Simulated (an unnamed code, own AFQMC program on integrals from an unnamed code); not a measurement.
# TiH₂O (singlet): AFQMC on the coupled-cluster ladder at distance Ti1–O2 = 3.737 Å, def2-SVP

Aim: compute TiH₂O (singlet) with auxiliary-field quantum Monte Carlo on the same integrals as coupled cluster, and set the energies side by side.

The runs use the unnamed code, Gaussian basis, and an in-house AFQMC program on its integrals; all values are calculated; def2-SVP, frozen cores.

To be run: CCSD(T) on RHF; CCSDT(Q) on RHF; PBE (unrestricted); r2SCAN (unrestricted); PBE0 (unrestricted); B3LYP (unrestricted); B2PLYP (unrestricted); Phaseless AFQMC, CISD trial on RHF; Phaseless AFQMC, single-determinant trial on RHF; UHF; CCSD(T) on UHF; CCSDT(Q) on UHF; Phaseless AFQMC, CISD trial on UHF; Phaseless AFQMC, single-determinant trial on UHF.

10 further runs of the same task are left out: 10 that didn't finish.

### Step 1. What is computed

The geometry derives from a PBE0/def2-TZVP stationary point (not a proven minimum). One bond is set to the value named and the two fragments are kept rigid.

4 atoms, charge 0, spin multiplicity 1.

Atoms are counted from 1 here; the program's logs count them from 0.

Bond lengths: O2–H3 0.981 Å, O2–H4 0.981 Å. Angles: H3–O2–H4 106.9°.

### Step 2. CCSD(T) on RHF

in.yaml reads:

```yaml
crystal:
  periodic: [false, false, false]
  atoms:
    - {symbol: Ti, position_ang: [-0.098094, 0.000000, 2.925823]}
    - {symbol: O, position_ang: [-0.317394, 0.000000, -0.804737]}
    - {symbol: H, position_ang: [0.207745, 0.787859, -1.060543]}
    - {symbol: H, position_ang: [0.207744, -0.787859, -1.060543]}
basis:
  gaussian: {orbitals: def2-SVP}
magnetization: {spin_polarized: false}
correlation: {method: ccsd_t, electrons: outside_noble_gas, hamiltonian_folder: ham}
```

Command:

```
$ dft run in.yaml --threads 1 --pin off --events-out ev --progress --plain --max-ram 24576MiB --backend cuda --devices 0, --max-vram 18GiB
```

Standard output (excerpt; [...] marks lines left out):

```text
Functional definition: HF
  name "HF"
  cite "Fock, Z. Phys. 61, 126 (1930) doi:10.1007/BF01340294"
  parent pbe
[...]
584 factors; integrals over basis functions are off by at most 7.5e-4 eV
[...]
mean field -25147.65848330 eV, -924.1594035661 hartree, gradient 3.0e-10 eV, S^2 0.000000; 21 other end points of the search recorded, 0 dependent functions left out; unrestricted orbitals would lower it
[...]
determinant -25147.65848330 eV, -924.1594035661 hartree, with singles and doubles -25155.25141338 eV, -924.4384385999 hartree
determinant -25147.65701243 eV, -924.1593495128 hartree, with singles and doubles -25155.24753516 eV, -924.4382960779 hartree
determinant -25147.64427838 eV, -924.1588815448 hartree, with singles and doubles -25155.25676579 eV, -924.4386352973 hartree
determinant -25147.64268823 eV, -924.1588231080 hartree, with singles and doubles -25155.25065494 eV, -924.4384107279 hartree
determinant -25147.63128374 eV, -924.1584040008 hartree, with singles and doubles -25155.24169824 eV, -924.4380815751 hartree
determinant -25147.61863903 eV, -924.1579393163 hartree, with singles and doubles -25155.19837588 eV, -924.4364895077 hartree
determinant -25147.61471755 eV, -924.1577952044 hartree, with singles and doubles -25155.19414395 eV, -924.4363339872 hartree
determinant -25147.65848330 eV, -924.1594035661 hartree, with singles and doubles -25155.47407530 eV, -924.4466212746 hartree
determinant -25147.65701243 eV, -924.1593495128 hartree, with singles and doubles -25155.47113532 eV, -924.4465132324 hartree
determinant -25147.64427838 eV, -924.1588815448 hartree, with singles and doubles -25155.48033636 eV, -924.4468513642 hartree
determinant -25147.64268823 eV, -924.1588231080 hartree, with singles and doubles -25155.47938769 eV, -924.4468165013 hartree
determinant -25147.63128374 eV, -924.1584040008 hartree, with singles and doubles -25155.46634593 eV, -924.4463372255 hartree
determinant -25147.61863903 eV, -924.1579393163 hartree, with singles and doubles -25155.36896685 eV, -924.4427586101 hartree
determinant -25147.61471755 eV, -924.1577952044 hartree, with singles and doubles -25155.36769581 eV, -924.4427119002 hartree
[...]
unrestricted determinant -25149.23208804 eV, -924.2172324737 hartree, S^2 1.0030
10 core orbitals not correlated: weight in the atoms' cores, before any rotation towards them, 1.000 or more for the frozen orbitals, at most 0.000 for the correlated occupied ones
reference -25147.65848330 eV, -924.1594035661 hartree; 6, 6 occupied and 39, 39 virtual orbitals, 584 factors
second order -6.55608377 eV of doubles, -0.00000000 eV of singles
cycle   1  -7.81559118 eV  change    8.2e-7 eV  update   9.0e-6
perturbative correction -0.27717985 eV, -0.0101861717 hartree
WARN: these amplitudes may be one of several solutions (largest doubles amplitude 0.55, level shift 0.00 eV)
Total energy: -25155.75125433 eV, -924.4568074161 hartree
```

Run time: 13 s. Hardware: 1 × NVIDIA H100 80GB HBM3 with 1 thread of AMD EPYC 7R13 (Zen 3), shared host; peak host memory 1.6 GiB.

From the report: correlation -8.0928 eV; T1 0.060; largest double amplitude 0.55. The report flags that the cluster equations may have other roots.

This run also writes the integrals to the folder ham.

### Step 3. CCSDT(Q) on RHF

in.yaml: that of step 2 with these lines changed.

```diff
@@ -10,2 +10,2 @@
 magnetization: {spin_polarized: false}
-correlation: {method: ccsd_t, electrons: outside_noble_gas, hamiltonian_folder: ham}
+correlation: {method: ccsdt_q, electrons: outside_noble_gas}
```

The command is unchanged.

Standard output (excerpt; [...] marks lines left out):

```text
Functional definition: HF
  name "HF"
  cite "Fock, Z. Phys. 61, 126 (1930) doi:10.1007/BF01340294"
  parent pbe
[...]
996 factors; integrals over basis functions are off by at most 1.4e-7 eV
[...]
mean field -25147.65856599 eV, -924.1594066048 hartree, gradient 5.6e-11 eV, S^2 0.000000; 21 other end points of the search recorded, 0 dependent functions left out; unrestricted orbitals would lower it
[...]
determinant -25147.65856599 eV, -924.1594066048 hartree, with singles and doubles -25155.25158275 eV, -924.4384448240 hartree
determinant -25147.65709530 eV, -924.1593525581 hartree, with singles and doubles -25155.24770392 eV, -924.4383022799 hartree
determinant -25147.64436400 eV, -924.1588846916 hartree, with singles and doubles -25155.25693437 eV, -924.4386414927 hartree
determinant -25147.64277211 eV, -924.1588261905 hartree, with singles and doubles -25155.25082008 eV, -924.4384167965 hartree
[...]
determinant -25147.64436400 eV, -924.1588846916 hartree, with singles and doubles -25155.25693403 eV, -924.4386414801 hartree
determinant -25147.64436400 eV, -924.1588846916 hartree, with singles and doubles -25155.48055152 eV, -924.4468592713 hartree
unrestricted determinant -25149.23217337 eV, -924.2172356096 hartree, S^2 1.0030
10 core orbitals not correlated: weight in the atoms' cores, before any rotation towards them, 1.000 or more for the frozen orbitals, at most 0.000 for the correlated occupied ones
reference -25147.65856599 eV, -924.1594066048 hartree; 6, 6 occupied and 39, 39 virtual orbitals, 996 factors
second order -6.55621357 eV of doubles, -0.00000000 eV of singles
cycle   1  -6.95684923 eV  change   -4.0e-1 eV  update   8.8e-2
[...]
cycle 232  -8.13145524 eV  change    7.5e-8 eV  update   1.5e-6
perturbative correction -0.02932050 eV, -0.0010775087 hartree
WARN: these amplitudes may be one of several solutions (largest doubles amplitude 0.75, level shift 0.00 eV)
Total energy: -25155.81934173 eV, -924.4593095818 hartree
```

Run time: 18 s. Hardware: 1 × NVIDIA H100 80GB HBM3 with 1 thread of AMD EPYC 7R13 (Zen 3), shared host; peak host memory 1.6 GiB.

From the report: correlation -8.1608 eV; T1 0.031; largest double amplitude 0.75. The report flags that the cluster equations may have other roots.

### Step 4. PBE (unrestricted)

in.yaml: that of step 3 with these lines changed.

```diff
@@ -9,3 +9,4 @@
   gaussian: {orbitals: def2-SVP}
-magnetization: {spin_polarized: false}
-correlation: {method: ccsdt_q, electrons: outside_noble_gas}
+magnetization: {spin_polarized: true, initial_magnetization: 0}
+hamiltonian: {xc: {name: PBE}}
+output: {orbitals: {seedname: orbitals}}
```

Command:

```
$ dft run in.yaml --threads 1 --pin off --events-out ev --progress --plain --max-ram 8192MiB --backend cpu
```

Standard output (excerpt; [...] marks lines left out):

```text
Functional definition: PBE
  name "PBE"
  cite "Perdew, Burke & Ernzerhof, Phys. Rev. Lett. 77, 3865 (1996) doi:10.1103/PhysRevLett.77.3865"
  parent pbe
[...]
639 factors; their error is unknown
[...]
mean field -25177.39908586 eV, -925.2523505513 hartree, gradient 6.4e-6 eV, S^2 1.333906; 15 other end points of the search recorded, 0 dependent functions left out
reference -25177.39913449 eV, -925.2523523385 hartree; 16, 16 occupied and 39, 39 virtual orbitals, 639 factors
Total energy: -25177.39913449 eV, -925.2523523385 hartree
```

Wall time 3.4 min (1 thread of AMD EPYC 7R13 (Zen 3), shared host); peak memory 1.6 GiB.

From the report: ⟨S²⟩ of the determinant 1.334 (pure singlet: 0.00). The determinant is far from a pure spin state, so its energy mixes those of several spin states (harmless only where they are near-degenerate, as at dissociation).

### Step 5. r2SCAN (unrestricted)

in.yaml: that of step 4 with these lines changed.

```diff
@@ -10,3 +10,2 @@
 magnetization: {spin_polarized: true, initial_magnetization: 0}
-hamiltonian: {xc: {name: PBE}}
-output: {orbitals: {seedname: orbitals}}
+hamiltonian: {xc: {name: r2SCAN}}
```

The command is unchanged.

Standard output (excerpt; [...] marks lines left out):

```text
Functional definition: r2SCAN
  name "r2SCAN"
  cite "Furness, Kaplan, Ning, Perdew & Sun, J. Phys. Chem. Lett. 11, 8208 (2020) doi:10.1021/acs.jpclett.0c02405"
  cite "Furness, Kaplan, Ning, Perdew & Sun, J. Phys. Chem. Lett. 11, 9248 (2020) doi:10.1021/acs.jpclett.0c03077"
  parent r2scan
[...]
639 factors; their error is unknown
[...]
mean field -25183.89840327 eV, -925.4911960609 hartree, gradient 1.8e-6 eV, S^2 1.511584; 5 other end points of the search recorded, 0 dependent functions left out
reference -25183.89844289 eV, -925.4911975169 hartree; 16, 16 occupied and 39, 39 virtual orbitals, 639 factors
Total energy: -25183.89844289 eV, -925.4911975169 hartree
```

Run time: 4.1 min. Hardware: 1 thread of AMD EPYC 7R13 (Zen 3), shared host; peak memory 1.6 GiB.

From the report: ⟨S²⟩ of the determinant 1.512 (pure singlet: 0.00). The determinant is far from a pure spin state, so its energy mixes those of several spin states (harmless only where they are near-degenerate, as at dissociation).

### Step 6. PBE0 (unrestricted)

in.yaml: that of step 5 with these lines changed.

```diff
@@ -10,2 +10,3 @@
 magnetization: {spin_polarized: true, initial_magnetization: 0}
-hamiltonian: {xc: {name: r2SCAN}}
+hamiltonian: {xc: {name: PBE0}}
+output: {orbitals: {seedname: orbitals}}
```

Launched as before.

Standard output (excerpt; [...] marks lines left out):

```text
Functional definition: PBE0
  name "PBE0"
  cite "Adamo & Barone, J. Chem. Phys. 110, 6158 (1999) doi:10.1063/1.478522"
  cite "Perdew, Burke & Ernzerhof, Phys. Rev. Lett. 77, 3865 (1996) doi:10.1103/PhysRevLett.77.3865"
  parent pbe
[...]
584 factors; integrals over basis functions are off by at most 7.5e-4 eV
[...]
mean field -25178.48876352 eV, -925.2923954668 hartree, gradient 2.0e-6 eV, S^2 1.006997; 9 other end points of the search recorded, 0 dependent functions left out
reference -25178.48879984 eV, -925.2923968013 hartree; 16, 16 occupied and 39, 39 virtual orbitals, 584 factors
Total energy: -25178.48879984 eV, -925.2923968013 hartree
```

It took 3.4 min on 1 thread of AMD EPYC 7R13 (Zen 3), shared host; peak memory 1.6 GiB.

From the report: ⟨S²⟩ of the determinant 1.007 (pure singlet: 0.00). The determinant is far from a pure spin state, so its energy mixes those of several spin states (harmless only where they are near-degenerate, as at dissociation).

### Step 7. B3LYP (unrestricted)

in.yaml: that of step 6 with these lines changed.

```diff
@@ -10,3 +10,2 @@
 magnetization: {spin_polarized: true, initial_magnetization: 0}
-hamiltonian: {xc: {name: PBE0}}
-output: {orbitals: {seedname: orbitals}}
+hamiltonian: {xc: {name: B3LYP}}
```

The command is unchanged.

Standard output (excerpt; [...] marks lines left out):

```text
Functional definition: B3LYP
  name "B3LYP"
  cite "Stephens, Devlin, Chabalowski & Frisch, J. Phys. Chem. 98, 11623 (1994) doi:10.1021/j100096a001"
  cite "Becke, Phys. Rev. A 38, 3098 (1988) doi:10.1103/PhysRevA.38.3098"
  cite "Lee, Yang & Parr, Phys. Rev. B 37, 785 (1988) doi:10.1103/PhysRevB.37.785"
  cite "Vosko, Wilk & Nusair, Can. J. Phys. 58, 1200 (1980) doi:10.1139/p80-159"
[...]
584 factors; integrals over basis functions are off by at most 7.5e-4 eV
[...]
mean field -25186.79916255 eV, -925.5977969981 hartree, gradient 5.3e-6 eV, S^2 1.004038; 8 other end points of the search recorded, 0 dependent functions left out
reference -25186.79939153 eV, -925.5978054128 hartree; 16, 16 occupied and 39, 39 virtual orbitals, 584 factors
Total energy: -25186.79939153 eV, -925.5978054128 hartree
```

Wall time 96 s (1 thread of AMD EPYC 7R13 (Zen 3), shared host); peak memory 1.6 GiB.

From the report: ⟨S²⟩ of the determinant 1.004 (pure singlet: 0.00). The determinant is far from a pure spin state, so its energy mixes those of several spin states (harmless only where they are near-degenerate, as at dissociation).

### Step 8. B2PLYP (unrestricted)

in.yaml: that of step 7 with these lines changed.

```diff
@@ -10,2 +10,3 @@
 magnetization: {spin_polarized: true, initial_magnetization: 0}
-hamiltonian: {xc: {name: B3LYP}}
+hamiltonian: {xc: {name: B2PLYP}}
+correlation: {electrons: outside_noble_gas}
```

Same command.

Standard output (excerpt; [...] marks lines left out):

```text
Functional definition: B2PLYP
  name "B2PLYP"
  cite "Grimme, J. Chem. Phys. 124, 034108 (2006) doi:10.1063/1.2148954"
  cite "Becke, Phys. Rev. A 38, 3098 (1988) doi:10.1103/PhysRevA.38.3098"
  cite "Lee, Yang & Parr, Phys. Rev. B 37, 785 (1988) doi:10.1103/PhysRevB.37.785"
[...]
584 factors; integrals over basis functions are off by at most 7.5e-4 eV
[...]
mean field -25175.57602016 eV, -925.1853541225 hartree, gradient 1.3e-10 eV, S^2 1.001586; 9 other end points of the search recorded, 0 dependent functions left out
10 core orbitals not correlated: weight in the atoms' cores, before any rotation towards them, 1.000 or more for the frozen orbitals, at most 0.000 for the correlated occupied ones
reference -25175.57616146 eV, -925.1853593154 hartree; 6, 6 occupied and 39, 39 virtual orbitals, 584 factors
second order -7.76722168 eV of doubles, -0.00000000 eV of singles
Total energy: -25177.67331132 eV, -925.2624281511 hartree
```

Run time: 2.8 min. Hardware: 1 thread of AMD EPYC 7R13 (Zen 3), shared host; peak memory 1.6 GiB.

From the report: ⟨S²⟩ of the determinant 1.002 (pure singlet: 0.00). The determinant is far from a pure spin state, so its energy mixes those of several spin states (harmless only where they are near-degenerate, as at dissociation).

### Step 9. Phaseless AFQMC, CISD trial on RHF

It reads the integrals that the CCSD(T) run on this determinant wrote.

Command:

```
$ afqmc ham --method phaseless --trial cisd --walkers 4000 --populations 20 --least-time 60 --time-step 0.005 --steps-per-block 50 --equilibration-blocks 40 --max-blocks 4000 --target-error 0.00042 --factor-cut 1e-05 --seed 9102 --release-times 0.24,0.5,1,1.5 --release-step 0.02 --release-every 3 --taylor-order 6
```

Standard output:

```text
orbitals 45  electrons 6 6  factors 352 of 584
reference energy -924.15940357 Eh
Error: the cluster equations did not converge
```

Hardware: 1 × NVIDIA H100 80GB HBM3 with 1 thread of AMD EPYC 7R13 (Zen 3), shared host.

No energy. The run doesn't count as converged. Caveats: other roots.

### Step 10. Phaseless AFQMC, single-determinant trial on RHF

It reads the integrals that the CCSD(T) run on this determinant wrote.

Command:

```
$ afqmc ham --method phaseless --trial hf --walkers 4000 --populations 20 --least-time 40 --time-step 0.005 --steps-per-block 20 --equilibration-blocks 160 --max-blocks 4000 --target-error 0.0021000000000000003 --factor-cut 1e-05 --seed 433 --taylor-order 6
```

Standard output:

```text
orbitals 45  electrons 6 6  factors 352 of 584
reference energy -924.15940357 Eh
energy of the start -924.159403 Eh
 block  time / (1/Eh)  mean weight  energy / Eh
     1     0.100  1.0016  -924.236604
     2     0.200  1.0024  -924.289573
     3     0.300  1.0021  -924.321355
     4     0.400  1.0015  -924.344049
     5     0.500  1.0021  -924.364559
     6     0.600  1.0012  -924.378453
     7     0.700  1.0014  -924.391470
     8     0.800  1.0006  -924.396597
     9     0.900  1.0005  -924.399688
    10     1.000  1.0005  -924.401638
    13     1.300  1.0003  -924.412283
    19     1.900  1.0000  -924.413357
    25     2.500  1.0007  -924.422218
    31     3.100  1.0004  -924.423612
    37     3.700  1.0001  -924.431762
    43     4.300  1.0001  -924.428329
    49     4.900  0.9997  -924.431720
    55     5.500  1.0000  -924.432130
    61     6.100  0.9994  -924.439388
    67     6.700  0.9998  -924.445448
    73     7.300  1.0005  -924.447699
    79     7.900  1.0002  -924.439313
    85     8.500  0.9996  -924.442176
    91     9.100  1.0002  -924.453621
    97     9.700  1.0000  -924.449834
   103    10.300  1.0001  -924.447823
   109    10.900  0.9999  -924.448918
   115    11.500  0.9999  -924.447534
   121    12.100  0.9996  -924.448224
   127    12.700  1.0000  -924.441248
   133    13.300  0.9994  -924.443417
   139    13.900  0.9999  -924.457486
   145    14.500  1.0003  -924.460402
   151    15.100  1.0001  -924.462467
   157    15.700  1.0002  -924.450125
   163    16.300  0.9998  -924.453341
   169    16.900  1.0002  -924.454611
   175    17.500  0.9995  -924.449819
   181    18.100  0.9999  -924.449813
   187    18.700  0.9999  -924.456871
   193    19.300  0.9997  -924.452426
   199    19.900  0.9998  -924.457194
   205    20.500  0.9997  -924.447917
   211    21.100  0.9998  -924.456453
   217    21.700  0.9998  -924.463181
   223    22.300  1.0004  -924.463192
   229    22.900  1.0000  -924.456908
   235    23.500  1.0000  -924.458809
error from the spread of 20 populations
energy -924.456448 +/- 0.001187 Eh
```

Hardware: 1 × NVIDIA H100 80GB HBM3 with 1 thread of AMD EPYC 7R13 (Zen 3), shared host.

Energy -25155.7415 ± 0.0323 eV. Caveats: constraint bias not in the error; other roots.

### Step 11. UHF

in.yaml: that of step 8 with these lines changed.

```diff
@@ -10,3 +10,3 @@
 magnetization: {spin_polarized: true, initial_magnetization: 0}
-hamiltonian: {xc: {name: B2PLYP}}
-correlation: {electrons: outside_noble_gas}
+hamiltonian: {xc: hf}
+output: {orbitals: {seedname: orbitals}}
```

Command:

```
$ dft run in.yaml --threads 1 --pin off --events-out ev --progress --plain --max-ram 24576MiB --backend cuda --devices 0, --max-vram 18GiB
```

Standard output (excerpt; [...] marks lines left out):

```text
Functional definition: HF
  name "HF"
  cite "Fock, Z. Phys. 61, 126 (1930) doi:10.1007/BF01340294"
  parent pbe
[...]
584 factors; integrals over basis functions are off by at most 7.5e-4 eV
[...]
mean field -25149.23209618 eV, -924.2172327728 hartree, gradient 9.0e-6 eV, S^2 1.003022; 8 other end points of the search recorded, 0 dependent functions left out
reference -25149.23209618 eV, -924.2172327728 hartree; 16, 16 occupied and 39, 39 virtual orbitals, 584 factors
Total energy: -25149.23209618 eV, -924.2172327728 hartree
```

Run time: 7 s. Hardware: 1 × NVIDIA H100 80GB HBM3 with 1 thread of AMD EPYC 7R13 (Zen 3), shared host; peak host memory 1.6 GiB.

From the report: ⟨S²⟩ of the determinant 1.003 (pure singlet: 0.00). The determinant is far from a pure spin state, so its energy mixes those of several spin states (harmless only where they are near-degenerate, as at dissociation).

### Step 12. CCSD(T) on UHF

in.yaml: that of step 11 with these lines changed.

```diff
@@ -10,3 +10,2 @@
 magnetization: {spin_polarized: true, initial_magnetization: 0}
-hamiltonian: {xc: hf}
-output: {orbitals: {seedname: orbitals}}
+correlation: {method: ccsd_t, electrons: outside_noble_gas, hamiltonian_folder: ham}
```

Launched as before.

Standard output (excerpt; [...] marks lines left out):

```text
Functional definition: HF
  name "HF"
  cite "Fock, Z. Phys. 61, 126 (1930) doi:10.1007/BF01340294"
  parent pbe
[...]
584 factors; integrals over basis functions are off by at most 7.5e-4 eV
[...]
mean field -25149.23209622 eV, -924.2172327743 hartree, gradient 5.3e-10 eV, S^2 1.003022; 53 other end points of the search recorded, 0 dependent functions left out
determinant -25149.23209622 eV, -924.2172327743 hartree, with singles and doubles -25156.38772664 eV, -924.4801973418 hartree
determinant -25149.23077697 eV, -924.2171842928 hartree, with singles and doubles -25156.38716647 eV, -924.4801767561 hartree
determinant -25149.23027948 eV, -924.2171660102 hartree, with singles and doubles -25156.38474704 eV, -924.4800878437 hartree
determinant -25149.22518757 eV, -924.2169788860 hartree, with singles and doubles -25156.38298219 eV, -924.4800229866 hartree
[...]
determinant -25147.61863903 eV, -924.1579393163 hartree, with singles and doubles -25155.19360720 eV, -924.4363142621 hartree
determinant -25147.61471755 eV, -924.1577952044 hartree, with singles and doubles -25155.18939273 eV, -924.4361593831 hartree
10 core orbitals not correlated: weight in the atoms' cores, before any rotation towards them, 0.999 or more for the frozen orbitals, at most 0.000 for the correlated occupied ones
reference -25149.23209622 eV, -924.2172327743 hartree; 6, 6 occupied and 39, 39 virtual orbitals, 584 factors
second order -6.38409443 eV of doubles, -0.00000000 eV of singles
cycle   1  -7.45947948 eV  change   -1.9e-6 eV  update   8.6e-6
[...]
cycle   8  -7.45953703 eV  change   -1.2e-5 eV  update   6.0e-6
perturbative correction -0.18452037 eV, -0.0067809986 hartree
WARN: the results are in doubt because among natural orbitals full CI differs from the method by +1.508 eV
Total energy: -25156.87615362 eV, -924.4981467025 hartree
In doubt: among natural orbitals full CI differs from the method by +1.508 eV
```

Wall time 15 s (1 × NVIDIA H100 80GB HBM3 with 1 thread of AMD EPYC 7R13 (Zen 3), shared host); peak host memory 1.6 GiB.

From the report: ⟨S²⟩ of the determinant 1.003 (pure singlet: 0.00); correlation -7.6441 eV; T1 0.015; largest double amplitude 0.48. The determinant is far from a pure spin state, so its energy mixes those of several spin states (harmless only where they are near-degenerate, as at dissociation). Mind the lines of doubt at the end of the log.

This run also writes the integrals to the folder ham.

(Continued in part 2 of 2.)
